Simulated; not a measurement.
**SnF3: guest atoms put in**

This session takes SnF3 and sets out to relax the crystal and put Li on empty sites and find the uptake energy and the swelling.

The COD cell was measured well above room temperature, so it is larger than a cold one.

Computed with an electronic-structure code (DFT r2SCAN, scalar-relativistic, plane waves, PAW, unless a step's input says otherwise).

3 further runs of the same task are left out: 3 set aside as unsound or not needed.

## (1) The structure to begin with

The structure is cubic, space group Fm-3m (No. 225). Conventional cell: a = 8.321 Å, b = 8.321 Å, c = 8.321 Å, α = 90.00°, β = 90.00°, γ = 90.00°. Around Sn (site symmetry m-3m) lie 6 F at 2.30 Å. Around Sn (site symmetry m-3m) lie 6 F at 1.86 Å. F (site symmetry 4mm) has 2 Sn at 1.86 to 2.30 Å as nearest neighbours.

As a file:

```
CELL_PARAMETERS angstrom
0.00000 4.16050 4.16050
4.16050 0.00000 4.16050
4.16050 4.16050 0.00000
ATOMIC_POSITIONS crystal
Sn 0.00000 0.00000 0.00000
Sn 0.50000 0.50000 0.50000
F 0.72400 0.27600 0.27600
F 0.27600 0.72400 0.27600
F 0.27600 0.72400 0.72400
F 0.72400 0.27600 0.72400
F 0.27600 0.27600 0.72400
F 0.72400 0.72400 0.27600
```

Source of the structure: the Crystallography Open Database.

## (2) A first look at the start

input.yaml

```yaml
crystal:
  lattice:
    - [0.0, 4.1605, 4.1605]
    - [4.1605, 0.0, 4.1605]
    - [4.1605, 4.1605, 0.0]
  atoms:
    - { symbol: Sn, position: [0.0, 0.0, 0.0] }
    - { symbol: Sn, position: [0.5, 0.5, 0.5] }
    - { symbol: F, position: [0.724, 0.276, 0.276] }
    - { symbol: F, position: [0.276, 0.724, 0.276] }
    - { symbol: F, position: [0.276, 0.724, 0.724] }
    - { symbol: F, position: [0.724, 0.276, 0.724] }
    - { symbol: F, position: [0.276, 0.276, 0.724] }
    - { symbol: F, position: [0.724, 0.724, 0.276] }
basis:
  ecutwfc: 500
kpoints:
  mp_grid: { grid: [4, 4, 4] }
hamiltonian:
  xc: r2scan
scf:
  occupations: { method: gaussian, width: 0.1 }
output:
  forces: true
  stress: true
  eigenvalues: true
```

The run is started by

```
$ dft run input.yaml --threads 2 --pin off --max-ram 5120MiB --backend cpu --events-out ev --progress --plain --runs-dir out
```

Standard output, shortened:

```text
Warning: RAYON_NUM_THREADS=2 ignored (pool sized by the plan → 2); use --threads N
[...]
Pseudopotentials: kind: paw
Pseudopotential: Sn, paw, valence charge 14, recommended cutoff 500 eV (meta_gga), Sn.paw
Pseudopotential: F, paw, valence charge 7, recommended cutoff 500 eV (meta_gga), F.paw
Functional definition: r2SCAN
[...]
Crystal: 8 atoms, lattice volume = 144.035 Å³
Basis set: ecut = 500 eV, 3695 PW (Γ), exchange–correlation on 180×180×180 points (64 copies of the dense FFT grid, shifted against one another)
Bands: 43, of which v1, the nominal top of the filled ones, is band 35 counted from 1 (34 counted from 0)
Symmetry: 48 space group operations
[...]
E sigma→0 (E₀):  -16937.826810 eV
Fermi energy:    5.007666 eV
[...]
--- Forces (eV/Å), atoms counted from 1 ---
  atom   1  Sn    -0.00000000     0.00000000     0.00000000
  atom   2  Sn     0.00000000    -0.00000000    -0.00000000
  atom   3  F     -2.59522680    -0.00000000     0.00000000
  atom   4  F      0.00000000    -2.59522680    -0.00000000
  atom   5  F      2.59522680     0.00000000    -0.00000000
  atom   6  F     -0.00000000     2.59522680     0.00000000
  atom   7  F      0.00000000     0.00000000    -2.59522680
  atom   8  F     -0.00000000    -0.00000000     2.59522680
[...]
--- Stress (GPa, compression-positive) ---
       16.627052       0.000000       0.000000
       -0.000000      16.627052       0.000000
       -0.000000       0.000000      16.627052
  P = ⅓ Tr σ = 16.6271 GPa (166.271 kbar)
--- Band table (eV; the first three rows and the last of 8) ---
[...]
```

Run time: 5.1 s. Hardware: 2 threads of Arm Neoverse V1, shared host; peak memory 0.8 GiB.

Read-out: pressure 16.6 GPa, largest force 2.60 eV/Å, gap on this mesh 3.78 eV. Stress or forces are large, so a loose relaxation on a coarse mesh comes first.

## (3) Coarse relaxation

input.yaml, as its differences from that of step 2:

```diff
@@ -26 +26,6 @@
   eigenvalues: true
+relax:
+  adjacent_minimum: "off"
+  f_tol: 0.05
+  max_steps: 70
+  cell: { stress_tol: 0.5 }
```

The run is started by

```
$ dft run input.yaml --threads 2 --pin off --max-ram 5120MiB --backend cpu --events-out ev --progress --plain --runs-dir out
```

Standard output:

```text
Warning: RAYON_NUM_THREADS=2 ignored (pool sized by the plan → 2); use --threads N
Engine: dft, aarch64-unknown-linux-gnu
[... 4 set-up lines as earlier in the session ...]
  parameter k0 = 0.174
  parameter k1 = 0.065
  parameter a1 = 4.9479
  exchange = r2scan_x(k0 = k0, k1 = k1, a1 = a1)
  correlation = r2scan_c
Crystal: 8 atoms, lattice volume = 144.035 Å³
Basis set: ecut = 500 eV, 3695 PW (Γ), exchange–correlation on 180×180×180 points (64 copies of the dense FFT grid, shifted against one another)
Bands: 43, of which v1, the nominal top of the filled ones, is band 35 counted from 1 (34 counted from 0)
[... 1 set-up line as earlier in the session ...]
Space group: Fm-3m (ITA 225), of the structure as read, at distance tolerance 5.2e-5 Å
k-points: 8 of 64
Non-local potential: Sn, projectors of the file, l = 0: 2, l = 1: 2, l = 2: 2, l = 3: 2
Non-local potential: F, projectors of the file, l = 0: 2, l = 1: 2, l = 2: 1
PAW form: soft (Blöchl's): semilocal exchange-correlation on the pseudo side does not see the compensation charge
PAW frozen core: Sn, regenerated for the run's functional (the file was generated under x = pbe(κ = 0.804, μ = 0.2195149727645171), c = pbe(β = 0.06672455060314922))
PAW frozen core: F, regenerated for the run's functional (the file was generated under x = pbe(κ = 0.804, μ = 0.2195149727645171), c = pbe(β = 0.06672455060314922))
PAW one-centre angular grid: Sn, 590 points (default); XC on 249 of its mesh's 2787 points in the sphere
PAW one-centre angular grid: F, 302 points (default); XC on 160 Gauss nodes
Initial density: superposition of atomic densities (neutral atoms: chi_scale 0, normalization atom), corrected by the library's trained network
Initial wavefunctions: pseudopotential atomic-orbital guess
Functional: x = r2scan, c = r2scan; τ floored in thin density (d = 2e-4 eV/Å³)
SCF iter   1: F=—  HF=-16937.696935 eV  |F-HF|=—  |Δ(HF+E_count)|=         —  Δρ=8.09e-3  dr2=7.32e-2  dr2_τ=2.84e-1  ethr=1.77e-3  ⟨swp⟩=6.6  Hψ=1644  notcnv=0  defer=1
preconditioner: auto → Resta (q_TF=auto, 2.419 Å⁻¹)  ε∞=2.5  [insulator: Δε(μ)=3.830 eV  Ē_g=21.102 eV  σ=0.100 eV  W_gap=1.00  n_scr=26 (ndim 8)  ℏωp=25.9 eV  f_vac=0.331  D(μ)=0.00/eV (n_scr^D=0)  ε∞_Penn≈2.5]
SCF iter   2: F=—  HF=-16937.826485 eV  |F-HF|=—  |Δ(HF+E_count)|=   1.30e-1  Δρ=3.89e-3  dr2=9.81e-3  dr2_τ=1.58e-3  ethr=1.05e-4  ⟨swp⟩=2.0  Hψ=732  notcnv=0  defer=20
SCF iter   3: F=—  HF=-16937.826822 eV  |F-HF|=—  |Δ(HF+E_count)|=   3.38e-4  Δρ=1.28e-3  dr2=1.26e-3  dr2_τ=1.75e-4  ethr=1.40e-5  ⟨swp⟩=1.0  Hψ=324  notcnv=0  defer=20
SCF iter   4: F=—  HF=-16937.826709 eV  |F-HF|=—  |Δ(HF+E_count)|=   1.13e-4  Δρ=2.10e-4  dr2=3.17e-5  dr2_τ=5.15e-6  ethr=1.81e-6  ⟨swp⟩=2.1  Hψ=472  notcnv=0  defer=20
SCF iter   5: F=—  HF=-16937.826808 eV  |F-HF|=—  |Δ(HF+E_count)|=   9.87e-5  Δρ=3.61e-5  dr2=1.51e-6  dr2_τ=2.56e-7  ethr=4.53e-8  ⟨swp⟩=2.0  Hψ=581  notcnv=0  defer=20
SCF iter   6: F=-16937.826810 eV  HF=-16937.826810 eV  |F-HF|=1.87e-7  |Δ(HF+E_count)|=   1.68e-6  Δρ=7.52e-6  dr2=8.35e-8  dr2_τ=6.90e-9  ethr=1.43e-10  ⟨swp⟩=10.4  Hψ=1876  notcnv=0
SCF 1 converged in 6 iterations: F = -16937.826810 eV  dr2 = 8.35e-8
relax step   1: F+E_penalty+E_count = -16937.82680988 eV  Δ(F+E_penalty+E_count) = +0.000e0 eV  max|allowed force component| = 2.595e0 eV/Å  Δτ_max = 0.0000 Å  P = +16.627 GPa  Ω = 144.035 Å³  (6 SCF iters, dr2 threshold 1.00e-7 eV, accepted)
Crystal: 8 atoms, lattice volume = 162.720 Å³
Basis set: ecut = 500 eV, 4111 PW (Γ), exchange–correlation on 180×180×180 points (64 copies of the dense FFT grid, shifted against one another)
Initial density: handed on by an earlier stage of this run
Initial wavefunctions: those handed on with the density
iter 1 solved again at ethr=3.14e-4 eV; its pass at ethr=3.10e-3 eV (dr2=2.20e-1 eV) is discarded
SCF iter   1: F=—  HF=-16937.863116 eV  |F-HF|=—  |Δ(HF+E_count)|=         —  Δρ=9.55e-3  dr2=2.15e-1  dr2_τ=7.79e-1  ethr=3.14e-4  ⟨swp⟩=1.4  Hψ=1877  notcnv=0
preconditioner: auto → Resta (q_TF=auto, 2.370 Å⁻¹)  ε∞=2.5  [insulator: Δε(μ)=3.548 eV  Ē_g=19.820 eV  σ=0.100 eV  W_gap=1.00  n_scr=26 (ndim 8)  ℏωp=24.4 eV  f_vac=0.377  D(μ)=0.00/eV (n_scr^D=0)  ε∞_Penn≈2.5  vacuum switching on, ρ_ref=2.8e-2 e/Å³]
SCF iter   2: F=—  HF=-16938.927350 eV  |F-HF|=—  |Δ(HF+E_count)|=    1.06e0  Δρ=6.84e-3  dr2=7.23e-2  dr2_τ=2.90e-3  ethr=3.07e-4  ⟨swp⟩=3.8  Hψ=755  notcnv=0
SCF iter   3: F=—  HF=-16938.911984 eV  |F-HF|=—  |Δ(HF+E_count)|=   1.54e-2  Δρ=5.04e-3  dr2=2.54e-2  dr2_τ=2.94e-3  ethr=1.03e-4  ⟨swp⟩=2.0  Hψ=727  notcnv=0  defer=25
SCF iter   4: F=—  HF=-16938.905105 eV  |F-HF|=—  |Δ(HF+E_count)|=   6.88e-3  Δρ=1.40e-3  dr2=2.20e-3  dr2_τ=1.99e-4  ethr=3.63e-5  ⟨swp⟩=2.0  Hψ=456  notcnv=0  defer=25
SCF iter   5: F=—  HF=-16938.905025 eV  |F-HF|=—  |Δ(HF+E_count)|=   8.05e-5  Δρ=2.94e-4  dr2=1.04e-4  dr2_τ=8.35e-6  ethr=3.14e-6  ⟨swp⟩=2.0  Hψ=575  notcnv=0  defer=25
SCF iter   6: F=—  HF=-16938.905108 eV  |F-HF|=—  |Δ(HF+E_count)|=   8.30e-5  Δρ=3.01e-5  dr2=1.26e-6  dr2_τ=1.71e-7  ethr=1.49e-7  ⟨swp⟩=2.0  Hψ=569  notcnv=0  defer=25
SCF iter   7: F=-16938.905110 eV  HF=-16938.905110 eV  |F-HF|=1.45e-8  |Δ(HF+E_count)|=   1.45e-6  Δρ=7.46e-6  dr2=8.03e-8  dr2_τ=8.89e-9  ethr=1.14e-9  ⟨swp⟩=11.6  Hψ=1775  notcnv=0
SCF 2 converged in 7 iterations: F = -16938.905110 eV  dr2 = 8.03e-8
relax step   2: F+E_penalty+E_count = -16938.90510950 eV  Δ(F+E_penalty+E_count) = -1.078e0 eV  max|allowed force component| = 6.312e-1 eV/Å  Δτ_max = 0.0082 Å  P = +2.283 GPa  Ω = 162.720 Å³  energy of the carried Pulay correction = -1.271e-2 eV  (7 SCF iters, dr2 threshold 8.00e-7 eV, accepted)
Crystal: 8 atoms, lattice volume = 164.192 Å³
Basis set: ecut = 500 eV, 4279 PW (Γ), exchange–correlation on 180×180×180 points (64 copies of the dense FFT grid, shifted against one another)
iter 1 solved again at ethr=8.53e-6 eV; its pass at ethr=3.10e-3 eV (dr2=5.97e-3 eV) is discarded
SCF iter   1: F=—  HF=-16938.928201 eV  |F-HF|=—  |Δ(HF+E_count)|=         —  Δρ=3.52e-3  dr2=5.88e-3  dr2_τ=1.23e-1  ethr=8.53e-6  ⟨swp⟩=1.8  Hψ=1700  notcnv=0
preconditioner: auto → Resta (q_TF=auto, 2.367 Å⁻¹)  ε∞=2.5  [insulator: Δε(μ)=3.421 eV  Ē_g=19.966 eV  σ=0.100 eV  W_gap=1.00  n_scr=26 (ndim 8)  ℏωp=24.2 eV  f_vac=0.366  D(μ)=0.00/eV (n_scr^D=0)  ε∞_Penn≈2.5]
SCF iter   2: F=—  HF=-16938.954137 eV  |F-HF|=—  |Δ(HF+E_count)|=   2.59e-2  Δρ=1.67e-3  dr2=8.26e-4  dr2_τ=2.62e-4  ethr=8.39e-6  ⟨swp⟩=2.0  Hψ=688  notcnv=0
SCF iter   3: F=—  HF=-16938.954453 eV  |F-HF|=—  |Δ(HF+E_count)|=   3.16e-4  Δρ=4.33e-4  dr2=8.14e-5  dr2_τ=2.43e-5  ethr=1.18e-6  ⟨swp⟩=3.0  Hψ=659  notcnv=0
SCF iter   4: F=—  HF=-16938.954578 eV  |F-HF|=—  |Δ(HF+E_count)|=   1.25e-4  Δρ=5.77e-5  dr2=7.25e-6  dr2_τ=3.30e-7  ethr=1.16e-7  ⟨swp⟩=2.0  Hψ=624  notcnv=0
SCF iter   5: F=-16938.954584 eV  HF=-16938.954583 eV  |F-HF|=1.30e-6  |Δ(HF+E_count)|=   4.97e-6  Δρ=1.65e-5  dr2=5.82e-7  dr2_τ=2.27e-8  ethr=1.14e-9  ⟨swp⟩=8.9  Hψ=1708  notcnv=0
SCF 3 converged in 5 iterations: F = -16938.954584 eV  dr2 = 5.82e-7
relax step   3: F+E_penalty+E_count = -16938.95458404 eV  Δ(F+E_penalty+E_count) = -4.947e-2 eV  max|allowed force component| = 1.174e-1 eV/Å  Δτ_max = 0.0163 Å  P = +0.529 GPa  Ω = 164.192 Å³  energy of the carried Pulay correction = -1.364e-2 eV  (5 SCF iters, dr2 threshold 8.00e-7 eV, accepted)
Crystal: 8 atoms, lattice volume = 164.885 Å³
iter 1 solved again at ethr=5.56e-7 eV; its pass at ethr=3.10e-3 eV (dr2=3.89e-4 eV) is discarded
SCF iter   1: F=—  HF=-16938.954874 eV  |F-HF|=—  |Δ(HF+E_count)|=         —  Δρ=7.13e-4  dr2=3.86e-4  dr2_τ=4.76e-3  ethr=5.56e-7  ⟨swp⟩=2.1  Hψ=1554  notcnv=0
preconditioner: auto → Resta (q_TF=auto, 2.365 Å⁻¹)  ε∞=2.5  [insulator: Δε(μ)=3.381 eV  Ē_g=19.955 eV  σ=0.100 eV  W_gap=1.00  n_scr=26 (ndim 8)  ℏωp=24.2 eV  f_vac=0.365  D(μ)=0.00/eV (n_scr^D=0)  ε∞_Penn≈2.5]
SCF iter   2: F=—  HF=-16938.956513 eV  |F-HF|=—  |Δ(HF+E_count)|=   1.64e-3  Δρ=3.39e-4  dr2=7.97e-5  dr2_τ=9.72e-6  ethr=5.51e-7  ⟨swp⟩=2.0  Hψ=624  notcnv=0
SCF iter   3: F=—  HF=-16938.956513 eV  |F-HF|=—  |Δ(HF+E_count)|=   7.76e-7  Δρ=7.40e-5  dr2=8.50e-6  dr2_τ=7.45e-7  ethr=1.14e-7  ⟨swp⟩=3.0  Hψ=662  notcnv=0
SCF iter   4: F=—  HF=-16938.956515 eV  |F-HF|=—  |Δ(HF+E_count)|=   2.09e-6  Δρ=3.62e-5  dr2=2.02e-6  dr2_τ=1.41e-7  ethr=1.21e-8  ⟨swp⟩=2.4  Hψ=516  notcnv=0
SCF iter   5: F=-16938.956516 eV  HF=-16938.956516 eV  |F-HF|=4.82e-7  |Δ(HF+E_count)|=   3.93e-7  Δρ=1.57e-5  dr2=2.87e-7  dr2_τ=2.05e-8  ethr=1.14e-9  ⟨swp⟩=7.1  Hψ=1491  notcnv=0
SCF 4 converged in 5 iterations: F = -16938.956516 eV  dr2 = 2.87e-7
relax step   4: F+E_penalty+E_count = -16938.95651636 eV  Δ(F+E_penalty+E_count) = -1.932e-3 eV  max|allowed force component| = 8.576e-3 eV/Å  Δτ_max = 0.0029 Å  P = +0.038 GPa  Ω = 164.885 Å³  energy of the carried Pulay correction = -1.408e-2 eV  (5 SCF iters, dr2 threshold 8.00e-7 eV, accepted)
Initial wavefunctions: pseudopotential atomic-orbital guess (no wavefunctions were taken with the density)
iter 1 solved again at ethr=4.92e-8 eV; its pass at ethr=3.10e-3 eV (dr2=3.45e-5 eV) is discarded
SCF iter   1: F=—  HF=-16938.950784 eV  |F-HF|=—  |Δ(HF+E_count)|=         —  Δρ=4.25e-4  dr2=2.32e-5  dr2_τ=6.32e-5  ethr=4.92e-8  ⟨swp⟩=3.4  Hψ=2457  notcnv=0
preconditioner: auto → Resta (q_TF=auto, 2.365 Å⁻¹)  ε∞=2.5  [insulator: Δε(μ)=3.393 eV  Ē_g=20.001 eV  σ=0.100 eV  W_gap=1.00  n_scr=26 (ndim 8)  ℏωp=24.2 eV  f_vac=0.365  D(μ)=0.00/eV (n_scr^D=0)  ε∞_Penn≈2.5]
SCF iter   2: F=—  HF=-16938.964138 eV  |F-HF|=—  |Δ(HF+E_count)|=   1.34e-2  Δρ=2.24e-4  dr2=6.35e-6  dr2_τ=4.66e-5  ethr=3.31e-8  ⟨swp⟩=2.2  Hψ=680  notcnv=0
SCF iter   3: F=—  HF=-16938.964855 eV  |F-HF|=—  |Δ(HF+E_count)|=   7.17e-4  Δρ=6.27e-5  dr2=2.59e-6  dr2_τ=1.76e-6  ethr=9.07e-9  ⟨swp⟩=2.1  Hψ=673  notcnv=0
SCF iter   4: F=—  HF=-16938.964851 eV  |F-HF|=—  |Δ(HF+E_count)|=   4.24e-6  Δρ=1.38e-5  dr2=8.71e-8  dr2_τ=1.26e-7  ethr=3.70e-9  ⟨swp⟩=2.0  Hψ=484  notcnv=0
SCF iter   5: F=—  HF=-16938.964851 eV  |F-HF|=—  |Δ(HF+E_count)|=   4.32e-8  Δρ=2.22e-6  dr2=1.30e-8  dr2_τ=5.82e-10  ethr=1.24e-10  ⟨swp⟩=2.0  Hψ=624  notcnv=0
SCF iter   6: F=-16938.964851 eV  HF=-16938.964851 eV  |F-HF|=1.24e-8  |Δ(HF+E_count)|=   5.74e-8  Δρ=1.21e-6  dr2=3.92e-9  dr2_τ=1.90e-10  ethr=1.14e-11  ⟨swp⟩=6.9  Hψ=1373  notcnv=0
SCF 5 converged in 6 iterations: F = -16938.964851 eV  dr2 = 3.92e-9
relax step   5: F+E_penalty+E_count = -16938.96485135 eV  Δ(F+E_penalty+E_count) = -8.335e-3 eV  max|allowed force component| = 6.794e-3 eV/Å  Δτ_max = 0.0000 Å  P = -0.027 GPa  Ω = 164.885 Å³  stress off target by 2.66e-2 GPa  SCF on the basis re-selected at this cell (its energy is not comparable with the rows above)  (6 SCF iters)
basis re-selected at this cell: Δ(F+E_penalty+E_count) = -8.335e-3 eV, ΔP = -0.065 GPa vs the last step (what re-selecting the basis moved, of the pressure what is left beyond the Pulay correction that the steps carried, after the strain that the cell walked since its last selection, with what the two solves' SCF thresholds leave and, on support functions, any second-order correction that the steps lacked; it is no measure of the basis error at this ecutwfc). This SCF's stress stands 2.66e-2 GPa from its target on what of the cell is left free (relax.cell.stress_tol is 5.00e-1 GPa) and its largest allowed force component is 6.79e-3 eV/Å (relax.f_tol is 5.00e-2 eV/Å): within both
SCF converged after 6 iterations
Free energy (F): -16938.964851 eV
Harris-Foulkes:  -16938.964851 eV  (|F-HF|=1.24e-8)
Internal energy: -16938.964851 eV  (E = F + TS)
E sigma→0 (E₀):  -16938.964851 eV
Fermi energy:    2.771422 eV
--- Per-component energies (eV) ---
  E_band       = -783.506557
  E_kinetic    = 1619.009926
  E_local      = -7844.902737  (includes V_loc(G=0)·N_el)
  E_nonlocal   = 373.644123
  E_hartree    = 3529.699616
  E_xc         = -1220.064900
  E_vxc        = -899.958893  (∫ρ·V_xc dr)
  E_paw        = -9544.589500  (= ΣΔE_a)
  E_vpaw       = -1155.352777  (= ΣTr[D̂ρ^β])
  E_aug_tail   = 0.006295  (compensation charges beyond the density's cutoff)
  E_vtau       = 64.642758  (kinetic-family band-sum trace: ∫τ·v_τ [+ j·A + Jᵃ·Aᵃ] dr)
  E_ewald      = -3853.049966
  E_core_change = 1.282291  (= ΣΔE_core)
  E_smearing   = -0.000000  (= −TS)
  E_closure    = -0.000000  (closes the sum)
  Σ components = -16938.964851   (vs F -16938.964851, Δ=0.00e0)
--- Forces (eV/Å), atoms counted from 1 ---
  atom   1  Sn     0.00000000    -0.00000000    -0.00000000
  atom   2  Sn     0.00000000    -0.00000000    -0.00000000
  atom   3  F     -0.00679407     0.00000000     0.00000000
  atom   4  F      0.00000000    -0.00679407     0.00000000
  atom   5  F      0.00679407    -0.00000000    -0.00000000
  atom   6  F     -0.00000000     0.00679407    -0.00000000
  atom   7  F      0.00000000     0.00000000    -0.00679407
  atom   8  F      0.00000000     0.00000000     0.00679407
  max |Σ_I F_I| component: 5.20e-18 eV/Å
--- Stress (GPa, compression-positive) ---
       -0.026636       0.000000      -0.000000
       -0.000000      -0.026636      -0.000000
       -0.000000      -0.000000      -0.026636
  P = ⅓ Tr σ = -0.0266 GPa (-0.266 kbar)
--- Band table (eV; the first three rows and the last of 8) ---
  k-point 0: bands = ["-23.3822", "-23.3822", "-23.1963", "-22.6858", "-22.6858", "-22.6858", "-20.1044", "-20.1044", "-20.1044", "-19.7361", "-19.7361", "-19.5568", "-19.5568", "-19.5568", "-18.9969", "-18.9969", "-7.7814", "-4.9574", "-4.9574", "-4.9574", "-3.0448", "-3.0448", "-3.0448", "-2.6587", "-2.6587", "-2.3792", "-2.3792", "-2.3792", "-2.2680", "-2.2680", "-2.2680", "-1.7797", "-1.7797", "-1.7797", "-1.0766", "6.6682", "6.8934", "6.8934", "6.8934", "8.5697", "10.4112", "12.1522", "12.1522"]
  k-point 1: bands = ["-23.3723", "-23.3723", "-23.1690", "-22.7171", "-22.7068", "-22.7068", "-20.1043", "-20.1043", "-20.1043", "-19.6363", "-19.6363", "-19.5568", "-19.5568", "-19.5568", "-19.0924", "-19.0924", "-7.4998", "-5.4828", "-4.7361", "-4.7361", "-3.0257", "-3.0165", "-3.0165", "-2.8796", "-2.8796", "-2.7117", "-2.4145", "-2.4145", "-2.2908", "-2.2908", "-2.2254", "-1.8585", "-1.8585", "-1.8263", "-0.2176", "5.2842", "7.2225", "7.2225", "8.1821", "8.6860", "10.2331", "11.5391", "11.5391"]
  k-point 2: bands = ["-23.3620", "-23.3620", "-23.1374", "-22.7526", "-22.7282", "-22.7282", "-20.1042", "-20.1042", "-20.1042", "-19.5569", "-19.5568", "-19.5568", "-19.4714", "-19.4714", "-19.2531", "-19.2531", "-6.9793", "-6.2210", "-4.4111", "-4.4111", "-3.3439", "-3.3439", "-2.9682", "-2.9141", "-2.8119", "-2.8119", "-2.5376", "-2.5376", "-2.2634", "-2.2634", "-2.1694", "-1.9315", "-1.9315", "-1.8863", "0.5468", "4.4656", "7.5838", "7.5838", "8.5384", "9.0448", "10.5209", "11.0744", "11.0744"]
  k-point 7: bands = ["-23.3961", "-23.3686", "-23.1548", "-22.7361", "-22.6895", "-22.6895", "-20.1042", "-20.1042", "-20.1041", "-19.6055", "-19.6016", "-19.5568", "-19.5568", "-19.5568", "-19.1502", "-19.1364", "-6.7801", "-5.7408", "-4.7919", "-4.7919", "-3.7876", "-3.1283", "-2.9877", "-2.9877", "-2.6792", "-2.6152", "-2.6152", "-2.4447", "-2.3424", "-2.3325", "-2.3325", "-2.0614", "-1.9112", "-1.9112", "1.0709", "5.3350", "6.9073", "6.9073", "8.1516", "10.2801", "10.2801", "10.6806", "11.9424"]
--- Relaxed structure (4 steps of the walk, 4 accepted, 1 SCFs on fresh bases) ---
  F+E_penalty+E_count = -16938.96485135 eV   max|allowed force component| = 6.794e-3 eV/Å   (the final SCF, on the basis selected at the relaxed cell)
  cell:  # Å, volume = 164.8848 Å³
    - [4.872449506456408e-34, 4.352280572424265, 4.352280572424265]
    - [4.352280572424265, 6.241830740297097e-34, 4.352280572424265]
    - [4.352280572424265, 4.352280572424265, -1.687841985896664e-34]
  atoms:
    - { symbol: Sn, position: [1.2378224538652013e-19, 1.4984166546789165e-19, -1.9544565061029977e-20] }
    - { symbol: Sn, position: [0.5, 0.5, 0.5] }
    - { symbol: F, position: [0.7272979828618142, 0.2727020171381858, 0.27270201713818576] }
    - { symbol: F, position: [0.2727020171381858, 0.7272979828618142, 0.27270201713818576] }
    - { symbol: F, position: [0.27270201713818565, 0.7272979828618144, 0.7272979828618142] }
    - { symbol: F, position: [0.7272979828618144, 0.27270201713818565, 0.7272979828618142] }
    - { symbol: F, position: [0.2727020171381858, 0.2727020171381858, 0.7272979828618142] }
    - { symbol: F, position: [0.7272979828618144, 0.7272979828618144, 0.27270201713818565] }
```

Run time: 21 s. Hardware: 2 threads of Arm Neoverse V1, shared host; peak memory 0.84 GiB.

Relaxation path:

```csv
step,E - E(step 1) (eV/cell),largest force component (eV/Å),pressure (GPa),volume (Å³)
1,0.0000,2.5952,16.63,144.03
2,-1.0783,0.6312,2.28,162.72
3,-1.1278,0.1174,0.53,164.19
4,-1.1297,0.0086,0.04,164.88
5,-1.1380,0.0068,-0.03,164.88
```

Step 1 is the start. Step 5 repeats the geometry before it on a plane-wave basis chosen anew for that cell, so its energy need not be comparable with the rows above.

Lengths and angles in the start's conventional setting:

|  | before | after | change |
| --- | --- | --- | --- |
| a (Å) | 8.321 | 8.705 | +4.6 % |
| b (Å) | 8.321 | 8.705 | +4.6 % |
| c (Å) | 8.321 | 8.705 | +4.6 % |
| volume (Å³/atom) | 18.00 | 20.61 | +14.5 % |
| shortest distance (Å) | 1.864 | 1.979 | +6.1 % |
| space group (0.01 Å) | Fm-3m | Fm-3m | same |

Forces and stress were held to the start's 48 operations: a distortion of lower symmetry was not tested.

(Part 1 of 3 ends here.)
